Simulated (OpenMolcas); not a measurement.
# Pd⁵⁺ among point charges: CASSCF and CASPT2 levels and susceptibility

Aim: the splitting of the states of Pd⁵⁺ in the field of 6 point charges, its lowest levels with spin-orbit coupling and its magnetic susceptibility.

Method: state-averaged CASSCF and CASPT2, spin-orbit coupling by RASSI with atomic mean-field integrals. Code: OpenMolcas 26.06.

## 1. The system

```
Species                           : Pd⁵⁺ (palladium, Z = 46, 41 electrons)
Basis                             : ANO-RCC-VDZP [6s5p3d1f], 43 functions
Scalar Hamiltonian                : DKH2, point nucleus
Inactive shells                   : 1s 2s 2p 3s 3p 3d 4s 4p
Active space                      : 5 electrons in 5 orbitals (4d)
Some configurations of this space : 4d5
Orbitals                          : optimised for each spin and parity, averaged over all roots
```

The outer shells:

4d5
```
4d [↑ ][↑ ][↑ ][↑ ][↑ ]
```

The ion sits among 6 point charges of -1 e arranged as a tetragonal octahedron (D4h), 1.88 Å from the ion, with the axial distance 1.824 Å.

The work runs as a chain of OpenMolcas steps in one folder; each step below is one input file. Labels, J, g values, rates, χT and fits are worked out afterwards by a script from the matrices that RASSI stores. The input lists half of the charges; inversion (Group=XYZ) makes the rest.

## 2. Basis and integrals

File a.inp:

```
&GATEWAY
Coord
1

Pd 0.0 0.0 0.0
Basis=ANO-RCC-VDZP
Group=XYZ
NoMove
AngMom=0.0 0.0 0.0
AMFI
XField
3 Angstrom 0
1.880000 0.000000 0.000000 -1.000000
0.000000 1.880000 0.000000 -1.000000
0.000000 0.000000 1.823600 -1.000000
&SEWARD
```

Command:

```console
$ OMP_NUM_THREADS=1 MOLCAS_MEM=1689 MOLCAS_PROJECT=a pymolcas a.inp > a.log
```

Log:

```text
Basis set label: PD.ANO-RCC...6S5P3D1F.

      Electronic valence basis set:
      ------------------
      Associated Effective Charge  46.000000 au
      Associated Actual Charge     46.000000 au
      Nuclear Model: Point charge

      Shell  nPrim  nBasis  Cartesian Spherical Contaminant
         s      21       6        X
         p      18       5        X
         d      13       3                 X
         f       6       1                 X
                  Relativistic Douglas-Kroll-Hess integrals:
                    - DKH order of Hamiltonian: 2
                    - DKH order of Properties : 0
                  Atomic mean-field integrals
```

## 3. Reference wave functions, sextets of even parity, 1 root

File a.inp:

```
&RASSCF
FileOrb=start.orb
Symmetry=1
Spin=6
nActEl=5 0 0
Inactive=9 9
Ras2=5 0
CIRoot=1 1 1
SDav=1
CIMx=300
Iter=120 100
PrWF=0.3
OrbListing=Nothing
MaxOrb=0
>>> COPY $Project.JobIph JOB001
```

start.orb holds the contracted functions of the basis, ordered by shell, or the orbitals of the step before.

Log:

```text
Wave function specifications:
      -----------------------------

      Number of closed shell electrons          36
      Number of electrons in active shells       5
      Max number of holes in RAS1 space          0
      Max nr of electrons in RAS3 space          0
      Number of inactive orbitals               18
      Number of active orbitals                  5
      Number of secondary orbitals              20
      Spin quantum number                      2.5
      State symmetry                             1
Orbital specifications:
      -----------------------

      Symmetry species                           1   2
                                                ag  au
      Frozen orbitals                            0   0
      Inactive orbitals                          9   9
      Active orbitals                            5   0
      RAS1 orbitals                              0   0
      RAS2 orbitals                              5   0
      RAS3 orbitals                              0   0
      Secondary orbitals                         7  13
      Deleted orbitals                           0   0
      Number of basis functions                 21  22
      Number of CSFs                             1
      Number of root(s) required                 1
      Iter CI   SX   CI       RASSCF       Energy    max ROT     max BLB   max BLB  Level Ln srch  Step   QN
          iter iter root      energy       change     param      element    value   shift minimum  type update
 Nr of preliminary CI iterations:   1
      Total energies have been shifted. Add                -5000.00 au
        1   1    6    1   -43.36118335    0.00E+00   2.51E-01*   9  12 2  7.48E-01*  0.00   0.00    SX    NO
        2   1    6    1   -44.42517920   -1.06E+00*  4.39E-02    7  13 2  1.82E-01*  0.00   0.00    SX    NO
        3   1    5    1   -44.45488402   -2.97E-02* -2.07E-03    7  13 2  2.47E-02*  0.00   0.00    SX    NO
        4   1    5    1   -44.45512572   -2.42E-04*  1.09E-03   10  17 1  1.78E-03*  0.00   0.00    SX    NO
        5   1    5    1   -44.45513390   -8.18E-06*  1.93E-04    7  13 2  8.68E-04*  0.00   0.79    QN   YES
        6   1    4    1   -44.45513463   -7.26E-07*  3.17E-06    7  10 2 -2.63E-05   0.00   1.01    QN   YES
        7   1    3    1   -44.45513463   -4.55E-10   2.25E-07    8  11 2 -1.43E-06   0.00   1.05    QN   YES
      Convergence after  7 iterations
        8   1    3    1   -44.45513463    0.00E+00   2.25E-07    9  15 2 -6.37E-08   0.00   1.05    QN   YES
      Natural orbitals and occupation numbers for root  1
      sym 1:   1.000000   1.000000   1.000000   1.000000   1.000000
::    RASSCF root number  1 Total energy:  -5044.45513463
```

## 4. Reference wave functions, quartets of even parity, 24 roots

File a.inp:

```
&RASSCF
FileOrb=start.orb
Symmetry=1
Spin=4
nActEl=5 0 0
Inactive=9 9
Ras2=5 0
CIRoot=24 24 1
SDav=24
CIMx=300
Iter=120 100
PrWF=0.3
OrbListing=Nothing
MaxOrb=0
>>> COPY $Project.JobIph JOB002
```

Log, shortened:

```text
[...]
      Number of active orbitals                  5
[...]
      Spin quantum number                      1.5
[...]
      Active orbitals                            5   0
[...]
      Number of CSFs                            24
      Number of root(s) required                24
[...]
      Convergence after  7 iterations
[...]
      Natural orbitals and occupation numbers for root  1
      sym 1:   1.008813   1.690334   0.307523   1.033170   0.960161
      Natural orbitals and occupation numbers for root  2
      sym 1:   1.008813   1.033170   0.307523   1.690334   0.960161
      Natural orbitals and occupation numbers for root  3
      sym 1:   1.689829   1.000000   1.000000   1.000000   0.310171
::    RASSCF root number  1 Total energy:  -5044.31134445
::    RASSCF root number  2 Total energy:  -5044.31134445
::    RASSCF root number  3 Total energy:  -5044.31058344
[...]
::    RASSCF root number 21 Total energy:  -5044.20339312
::    RASSCF root number 22 Total energy:  -5044.20224092
::    RASSCF root number 23 Total energy:  -5044.20224092
::    RASSCF root number 24 Total energy:  -5044.20000597
```

## 5. CASSCF: doublets of even parity, 75 roots

File a.inp:

```
&RASSCF
FileOrb=start.orb
Symmetry=1
Spin=2
nActEl=5 0 0
Inactive=9 9
Ras2=5 0
CIRoot=75 75 1
SDav=75
CIMx=300
Iter=120 100
PrWF=0.3
OrbListing=Nothing
MaxOrb=0
>>> COPY $Project.JobIph JOB003
```

Log, shortened:

```text
[...]
      Number of active orbitals                  5
[...]
      Spin quantum number                      0.5
[...]
      Active orbitals                            5   0
[...]
      Number of CSFs                            75
      Number of root(s) required                75
[...]
      Convergence after  6 iterations
[...]
      Natural orbitals and occupation numbers for root  1
      sym 1:   1.574975   1.543954   0.443657   1.054260   0.383154
      Natural orbitals and occupation numbers for root  2
      sym 1:   1.574975   1.543954   0.383154   1.054260   0.443657
      Natural orbitals and occupation numbers for root  3
      sym 1:   1.508483   1.508483   0.371730   1.093036   0.518269
::    RASSCF root number  1 Total energy:  -5044.24834740
::    RASSCF root number  2 Total energy:  -5044.24834740
::    RASSCF root number  3 Total energy:  -5044.24776254
[...]
::    RASSCF root number 27 Total energy:  -5044.19217980
::    RASSCF root number 28 Total energy:  -5044.19094868
::    RASSCF root number 29 Total energy:  -5044.19094868
::    RASSCF root number 30 Total energy:  -5044.18893981
```

## 6. RASSI: spin-orbit coupling between the states

File a.inp:

```
&RASSI
NrOfJobIphs=3 1 24 75
1
1 2 3 4 5 6 7 8 9 10 11 12 13 14 15 16 17 18 19 20 21 22 23 24
1 2 3 4 5 6 7 8 9 10 11 12 13 14 15 16 17 18 19 20 21 22 23 24 25 26 27
28 29 30 31 32 33 34 35 36 37 38 39 40 41 42 43 44 45 46 47 48 49 50 51
52 53 54 55 56 57 58 59 60 61 62 63 64 65 66 67 68 69 70 71 72 73 74 75
IphNames
JOB001
JOB002
JOB003
EJob
SpinOrbit
DIPRint=1.0
SOCoupling=1000.0
Subsets=2
Property=9
'ANGMOM' 1 'ANGMOM' 2 'ANGMOM' 3 'MLTPL  1' 1 'MLTPL  1' 2 'MLTPL  1' 3
'AMFI' 1 'AMFI' 2 'AMFI' 3
SOProperty=3
'ANGMOM' 1 'ANGMOM' 2 'ANGMOM' 3
```

Log, shortened:

```text
SPIN-FREE ENERGIES:
  (Shifted by EMIN (a.u.) =      -5044.4551346263)
 SF State       Relative EMIN(au)   Rel lowest level(eV)    D:o, cm**(-1)      L_eff
     1             0.0000000000        0.0000000000              0.0000         0.0
     2             0.1437901763        3.9127300244          31558.2959         3.7
     3             0.1437901763        3.9127300244          31558.2959         3.7
     4             0.1445511905        3.9334382783          31725.3193         3.7
     5             0.1488253441        4.0497439210          32663.3875         4.0
     6             0.1496143346        4.0712134465          32836.5509         4.0
     7             0.1496143346        4.0712134465          32836.5509         4.0
     8             0.1505924108        4.0978282561          33051.2138         4.0
     9             0.1506238157        4.0986828272          33058.1064         4.0
    10             0.1508403207        4.1045742281          33105.6238         4.0
[...]
Eigenvalues of complex Hamiltonian:
   -----------------------------------
  (Shifted by EMIN (a.u.) =      -5044.4551346263)
 SO State       Relative EMIN(au)   Rel lowest level(eV)    D:o, cm**(-1)     J-value
     1            -0.0025042587        0.0000000000              0.0000         1.2
     2            -0.0025042587        0.0000000000              0.0000         1.2
     3            -0.0024992368        0.0001366547              1.1022         2.1
     4            -0.0024992368        0.0001366547              1.1022         2.1
     5            -0.0024950895        0.0002495085              2.0124         2.5
     6            -0.0024950895        0.0002495085              2.0124         2.5
     7             0.1375231294        3.8103393427          30732.4594         3.0
     8             0.1375231294        3.8103393427          30732.4594         3.0
     9             0.1397486600        3.8708991175          31220.9069         3.5
    10             0.1397486600        3.8708991175          31220.9069         3.5
    11             0.1404275374        3.8893723110          31369.9033         3.4
[...]
```

These steps took 25 s in all on 1 thread of Arm Neoverse V1, shared host.

States without spin-orbit coupling:

```
state  degeneracy  E (cm-1)  free-ion L (%)
  6A1           1         0         S (100)
   4E           2     31558          G (83)
  4A2           1     31725          G (84)
  4B2           1     32663          G (98)
   4E           2     32837          G (99)
  4B1           1     33051         G (100)
  4A1           1     33058         G (100)
  4A1           1     33106         G (100)
   4E           2     39775          P (52)
  4A2           1     39882          P (85)
  4B2           1     39978          D (96)
   4E           2     40537          D (61)
  4B1           1     40680         D (100)
  4A1           1     40681         D (100)
   2E           2     45385          I (80)
  2B2           1     45513          I (81)
  2B1           1     46295          I (89)
   2E           2     46454          I (91)
  2A2           1     46541          I (92)
   2E           2     46792          I (93)
  2B2           1     46874          I (94)
  2A1           1     47107          I (98)
  2B1           1     47134          I (98)
  2A1           1     47453         I (100)
```

With spin-orbit coupling:

```csv
E (cm-1),Degeneracy,Label,2S+1,g
0.0,2,E3/2,6,0.80 0.80 9.85
1.1,2,E3/2,6,0.80 0.80 5.86
2.0,2,E1/2,6,2.00 5.99 5.99
30732,2,E3/2,4,2.16 2.31 2.31
31221,2,E3/2,4,3.05 3.05 4.13
31370,2,E1/2,4,0.56 1.67 1.67
31449,2,E3/2,4,0.36 0.36 1.55
31505,2,E1/2,4,2.50 3.68 3.68
31895,2,E1/2,4,2.17 2.24 2.24
32101,2,E3/2,4,1.47 2.19 2.19
32496,2,E1/2,4,0.15 0.15 6.48
32589,2,E3/2,4,0.79 3.00 3.00
32873,2,E1/2,4,2.28 2.68 2.68
32904,2,E3/2,4,1.09 1.09 5.52
32931,2,E1/2,4,4.05 4.05 4.15
32986,2,E3/2,4,0.27 3.53 3.53
33023,2,E1/2,4,1.72 1.72 7.20
33035,2,E3/2,4,1.08 3.93 3.93
33212,2,E1/2,4,2.46 2.46 3.73
33273,2,E1/2,4,0.53 0.53 1.30
33287,2,E3/2,4,1.12 1.12 3.77
36786,2,E3/2,4,2.11 2.11 6.13
37148,2,E1/2,4,1.90 4.36 4.36
37531,2,E3/2,4,2.00 2.00 2.83
```

The table of states holds 24 of 76 computed; the rest, higher up, is left out. Principal g values are given for doublets only; a zero marks a field direction without first-order Zeeman splitting.

Powder χT (cm³ K/mol): 4.28 at 2 K, 4.35 at 5 K, 4.36 at 10 K, 4.36 at 20 K, 4.36 at 50 K, 4.36 at 100 K, 4.36 at 150 K, 4.36 at 200 K, 4.36 at 250 K, 4.36 at 300 K.

Orbitals of the lowest block (energies include the constant potential of the surroundings):

```
shell     space  energy (hartree)  mean occupation  ⟨r²⟩ (bohr²)
   1s  inactive         -900.2505            2.000       0.00133
   2s  inactive         -135.5930            2.000        0.0224
   2p  inactive         -121.5257            6.000        0.0177
   3s  inactive          -26.7642            2.000         0.163
   3p  inactive          -22.0082            6.000         0.165
   3d  inactive          -14.4288           10.000         0.151
   4s  inactive           -4.9346            2.000          1.02
   4p  inactive           -3.4290            6.000          1.15
   4d      RAS2                              5.000          1.68
```

[end of part 1 of 2]
